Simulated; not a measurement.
# Al2O3: a line through a two-coordinate scan, part 2 of 2

How does the energy of Al₂O₃ (R3m, No. 160; 5 atoms in the cell) vary with shift of Al1 along [1 2 0], at shift of Al1 along [0 0 1] = 0.142 Å?

DFT LDA, scalar-relativistic, plane waves, PAW. Earlier steps stand in the parts before.

## 7. The run at (0.285 Å, 0.142 Å)

Input file input.yaml:

```yaml
crystal:
  lattice:
    - [1.4941507754, 0.8626483524, 5.7166928801]
    - [-1.4941507754, 0.8626483524, 5.7166928801]
    - [0.0, -1.7252967048, 5.7166928801]
  atoms:
    - { symbol: Al, position: [0.9088357222, 0.7436467438, 0.7436467438] }
    - { symbol: Al, position: [0.3066502201, 0.3066502201, 0.3066502201] }
    - { symbol: O, position: [0.9718648741, 0.9718648741, 0.9718648741] }
    - { symbol: O, position: [0.4178966026, 0.4178966026, 0.4178966026] }
    - { symbol: O, position: [0.1935685468, 0.1935685468, 0.1935685468] }
basis:
  ecutwfc: 420
kpoints:
  mp_grid: { grid: [9, 9, 9] }
hamiltonian:
  xc: lda
  pseudopotentials: { kind: paw, paw: { folder: soft_1 } }
scf:
  occupations: { method: gaussian, width: 0.05 }
output:
  forces: true
  stress: true
  eigenvalues: true
```

Command:

```console
$ dft run input.yaml --threads 2 --pin off --max-ram 4096MiB --backend cpu --events-out ev --progress --plain --runs-dir out
```

Log, shortened:

```text
[...]
SCF converged after 7 iterations
Free energy (F): -2698.680201 eV
[...]
E sigma→0 (E₀):  -2698.680201 eV
Fermi energy:    9.755777 eV
[...]
--- Forces (eV/Å), atoms counted from 1 ---
  atom   1  Al    -3.31356489    -1.91308758     4.25028224
  atom   2  Al     0.04434555     0.02560292    -1.54499030
  atom   3  O     -0.00457941    -0.00264393     0.61599082
  atom   4  O      3.09736087     1.78826213    -2.59010687
  atom   5  O      0.17648395     0.10189305    -0.73114068
[...]
--- Stress (GPa, compression-positive) ---
       12.925285       7.574435      -8.243816
        7.574435       4.179081      -4.759570
       -8.243817      -4.759570       5.383099
  P = ⅓ Tr σ = 7.4958 GPa (74.958 kbar)
--- Band table (eV; the first three rows and the last of 205) ---
  k-point 0: bands = ["-12.1672", "-10.5238", "-8.7435", "2.2846", "3.1804", "3.7289", "3.7350", "4.7297", "5.3557", "6.8474", "7.4599", "7.7089", "11.8027", "15.0682", "15.6668", "20.1138"]
[...]
```

Wall time 13 s (2 threads of Arm Neoverse N1, shared host); peak memory 0.41 GiB.

On the map this point reads 0.68 eV.

## 8. The run at (0.427 Å, 0.142 Å)

input.yaml, as its differences from that of step 7:

```diff
@@ -6,3 +6,3 @@
   atoms:
-    - { symbol: Al, position: [0.9088357222, 0.7436467438, 0.7436467438] }
+    - { symbol: Al, position: [0.9638987149, 0.7161152474, 0.7161152474] }
     - { symbol: Al, position: [0.3066502201, 0.3066502201, 0.3066502201] }
```

Command:

```console
$ dft run input.yaml --threads 2 --pin off --max-ram 4096MiB --backend cpu --events-out ev --progress --plain --runs-dir out
```

Log, shortened:

```text
Warning: <dir> the record states the generating functional pbe (its physics header spells it `PBE`), which answers neither for hamiltonian.xc's functional nor for the lda family's — results may be inconsistent (PPs are generated against a specific XC)
[...]
Warning: RAYON_NUM_THREADS=2 ignored (pool sized by the plan → 2); use --threads N
[...]
[... 4 set-up lines as earlier in the session ...]
[...]
Crystal: 5 atoms, lattice volume = 44.210 Å³
Basis set: ecut = 420 eV, 817 PW (Γ), FFT grids on a1−a3, a2−a3, a3
Bands: 17, of which v1, the nominal top of the filled ones, is band 12 counted from 1 (11 counted from 0)
[... 2 set-up lines as earlier in the session ...]
k-points: 205 of 729 (time reversal used)
[...]
SCF iter   1: F=—  HF=-2700.641139 eV  |F-HF|=—  |Δ(HF+E_count)|=         —  Δρ=1.42e-1  dr2=8.36e0  ethr=3.10e-3  ⟨swp⟩=6.2  Hψ=19762  notcnv=0
[...]
SCF iter   7: F=-2697.873099 eV  HF=-2697.873099 eV  |F-HF|=1.07e-8  |Δ(HF+E_count)|=   3.95e-8  Δρ=9.64e-6  dr2=1.75e-8  ethr=4.17e-10  ⟨swp⟩=5.2  Hψ=16198  notcnv=0
[...]
SCF converged after 7 iterations
Free energy (F): -2697.873099 eV
[...]
E sigma→0 (E₀):  -2697.873099 eV
Fermi energy:    9.711573 eV
[...]
--- Forces (eV/Å), atoms counted from 1 ---
  atom   1  Al    -6.80851546    -3.93089823     6.69009346
  atom   2  Al     0.07154586     0.04130702    -1.50342943
  atom   3  O      0.01692351     0.00977079     0.59411551
  atom   4  O      6.56955769     3.79293590    -5.29344592
  atom   5  O      0.15056115     0.08692652    -0.48732998
[...]
--- Stress (GPa, compression-positive) ---
       27.661779      15.417507     -18.791188
       15.417507       9.859175     -10.849097
      -18.791189     -10.849098      14.192198
  P = ⅓ Tr σ = 17.2377 GPa (172.377 kbar)
--- Band table (eV; the first three rows and the last of 205) ---
  k-point 0: bands = ["-12.2154", "-10.5970", "-8.8426", "2.2002", "3.0427", "3.7076", "3.7081", "4.6835", "5.3516", "6.6352", "7.4322", "7.6985", "11.7246", "14.8985", "15.6076", "20.0964"]
[...]
```

Wall time 13 s (2 threads of Arm Neoverse N1, shared host); peak memory 0.41 GiB.

On the map this point reads 1.49 eV.

## 9. Grid point (0.570 Å, 0.142 Å)

input.yaml, as its differences from that of step 8:

```diff
@@ -6,3 +6,3 @@
   atoms:
-    - { symbol: Al, position: [0.9638987149, 0.7161152474, 0.7161152474] }
+    - { symbol: Al, position: [1.0189617077, 0.688583751, 0.688583751] }
     - { symbol: Al, position: [0.3066502201, 0.3066502201, 0.3066502201] }
@@ -24 +24,5 @@
   eigenvalues: true
+  write_density: true
+  write_potential: true
+  elf: true
+  volumetric_format: npy
```

Command:

```console
$ dft run input.yaml --threads 2 --pin off --max-ram 4096MiB --backend cpu --events-out ev --progress --plain --runs-dir out
```

Log, shortened:

```text
[...]
SCF converged after 7 iterations
Free energy (F): -2696.306180 eV
[...]
E sigma→0 (E₀):  -2696.306180 eV
Fermi energy:    9.653357 eV
[...]
--- Forces (eV/Å), atoms counted from 1 ---
  atom   1  Al   -12.75269668    -7.36277286    12.02529530
  atom   2  Al     0.10655879     0.06152174    -1.42157247
  atom   3  O      0.05732194     0.03309484     0.55740257
  atom   4  O     12.49195646     7.21223442   -10.85039986
  atom   5  O      0.09694823     0.05597309    -0.31074194
[...]
--- Stress (GPa, compression-positive) ---
       49.510232      27.134464     -36.976237
       27.134464      18.178052     -21.348241
      -36.976239     -21.348241      31.133763
  P = ⅓ Tr σ = 32.9407 GPa (329.407 kbar)
--- Band table (eV; the first three rows and the last of 205) ---
  k-point 0: bands = ["-12.2655", "-10.6708", "-8.9625", "2.1098", "2.8951", "3.6713", "3.6833", "4.7311", "5.2522", "6.4087", "7.3141", "7.6725", "11.6342", "14.7104", "15.5853", "20.0713", "20.1558"]
[...]
```

Wall time 19 s (2 threads of Arm Neoverse N1, shared host); peak memory 0.42 GiB.

Axes a, b and c in the maps are those of this run's conventional cell (a, b, c = 5.176, 2.988, 5.971 Å).

Density in a lattice plane of the grid's cell (edges 5.18 and 5.97 Å, at 0.500 of the third edge), which holds Al and O.

Ten even steps from ' ' (0.04 e/Å³) to '@' (8.15 e/Å³):
```
              ..==##%%++::              
              ::**@@@@==..              
              ..==++==::                
                ......                  
                                        
                            ......      
                        ..--++==::      
                      ..--##@@##--      
                      ..==##%%++::      
                      ..::==--::        
                        ......          
                                        
::..                              ..::--
++::                            ..--**%%
++..                            ::**@@@@
::                              ::++##++
                                ..::::..
                                        
                    ..                  
                ..::==--..              
```
Columns run along the first of these edges and rows up along the second, over one cell in 20 and 20 even steps from the bottom left corner. Atoms in the plane (fractional): Al at (0.19, 0.40), Al at (0.81, 0.92), O at (0.47, 0.92), O at (0.92, 0.25), O at (0.69, 0.58).

ELF in the same plane.

Ten even steps from ' ' (0.01) to '@' (0.86):
```
          --##@@%%++++%%@@@@==          
        ..++%%@@##--==%%@@%%::          
        ..++%%@@%%%%%%@@%%==            
        ..--**%%@@@@@@##--..::----::..  
          ..--++**++==....==##%%%%++::..
                ..    ..++@@@@@@@@%%++..
                    ::**@@@@%%%%@@%%**::
                  ::**@@@@**--**@@%%++..
              ....--##@@%%++==##@@##--  
              ..::==##@@@@%%%%@@##==..  
--::            ::--==**%%%%%%**--....::
%%**..  ..      ......--==++--....::**%%
@@%%--        ....      ......::++%%@@@@
@@@@**..    ....            ..++%%@@####
@@@@%%--  ....              --##@@##--++
@@@@**::                    ==%%@@%%##%%
%%**--..                    ::**@@@@@@@@
==::            ..::====::....==%%@@@@##
..          ..--**%%%%%%##==..::==++==::
          ..==##@@@@@@@@@@%%--          
```
Columns run along the first of these edges and rows up along the second, over one cell in 20 and 20 even steps from the bottom left corner. Atoms in the plane (fractional): Al at (0.19, 0.40), Al at (0.81, 0.92), O at (0.47, 0.92), O at (0.92, 0.25), O at (0.69, 0.58).

Both are smooth fields of the valence electrons: close to the nuclei they are not physical.

Maxima of ELF outside the ion cores: 0.86 on the O–Al line, 0.7 Å from O; 0.86 beside O, off the lines to its neighbours, 0.6 Å from O; 0.86 in the shell around O, 0.6 Å from O.

Energy on the map's scale: 3.06 eV.

## 10. The line in numbers

What follows sums up all 2 parts.

```
shift of Al1 along [1 2 0] (Å)  step  energy (eV)  slope (eV per Å)  pressure (GPa)  band gap on the k-mesh (eV)  largest force on an atom (eV/Å)
                        −0.570     3         1.61              −5.9            22.8                         4.20                              6.3
                        −0.427     4         0.94              −3.6            13.2                         4.15                              4.2
                        −0.285     –         0.54              −2.2             6.3                         4.13                              3.7
                        −0.142     5         0.30              −1.1             2.1                         4.12                              3.4
                         0.000     –         0.23               0.0             0.7                         4.13                              3.2
                         0.142     6         0.32               1.5             2.3                         4.12                              3.6
                         0.285     7         0.68               3.8             7.5                         4.09                              5.7
                         0.427     8         1.49               7.9            17.2                         4.03                             10.3
                         0.570     9         3.06              14.7            32.9                         3.96                             19.0
```

Energies count from the relaxed crystal. Rows without a step come from runs not printed here or follow by symmetry. Slopes come from the forces (and the stress, where the cell changes), not from differences of energies.

What this shows: The lowest point computed on the line is at 0.000 Å, 0.23 eV from the zero. Energies and slopes round the minimum, fitted together, put the minimum at 0.0000 Å, with a curvature of about 8.4 eV per Å². The well is lopsided: two grid steps out, the energy rises by 0.31 eV towards smaller values and 0.46 eV towards larger ones. The highest point computed, at 0.570 Å, lies 2.83 eV above the lowest. This is one cut through a surface in two coordinates; the map's lowest point lies off it. The host is rigid and the atom is kept to this plane, so wells and barriers of the map are not those of diffusion. Where forces pass 15 eV/Å atoms stand far too close, the PAW spheres overlap strongly and those numbers are rough.

The gaps are Kohn-Sham values of a semilocal functional, not quasiparticle or optical gaps. Such gaps usually fall short of the measured ones.
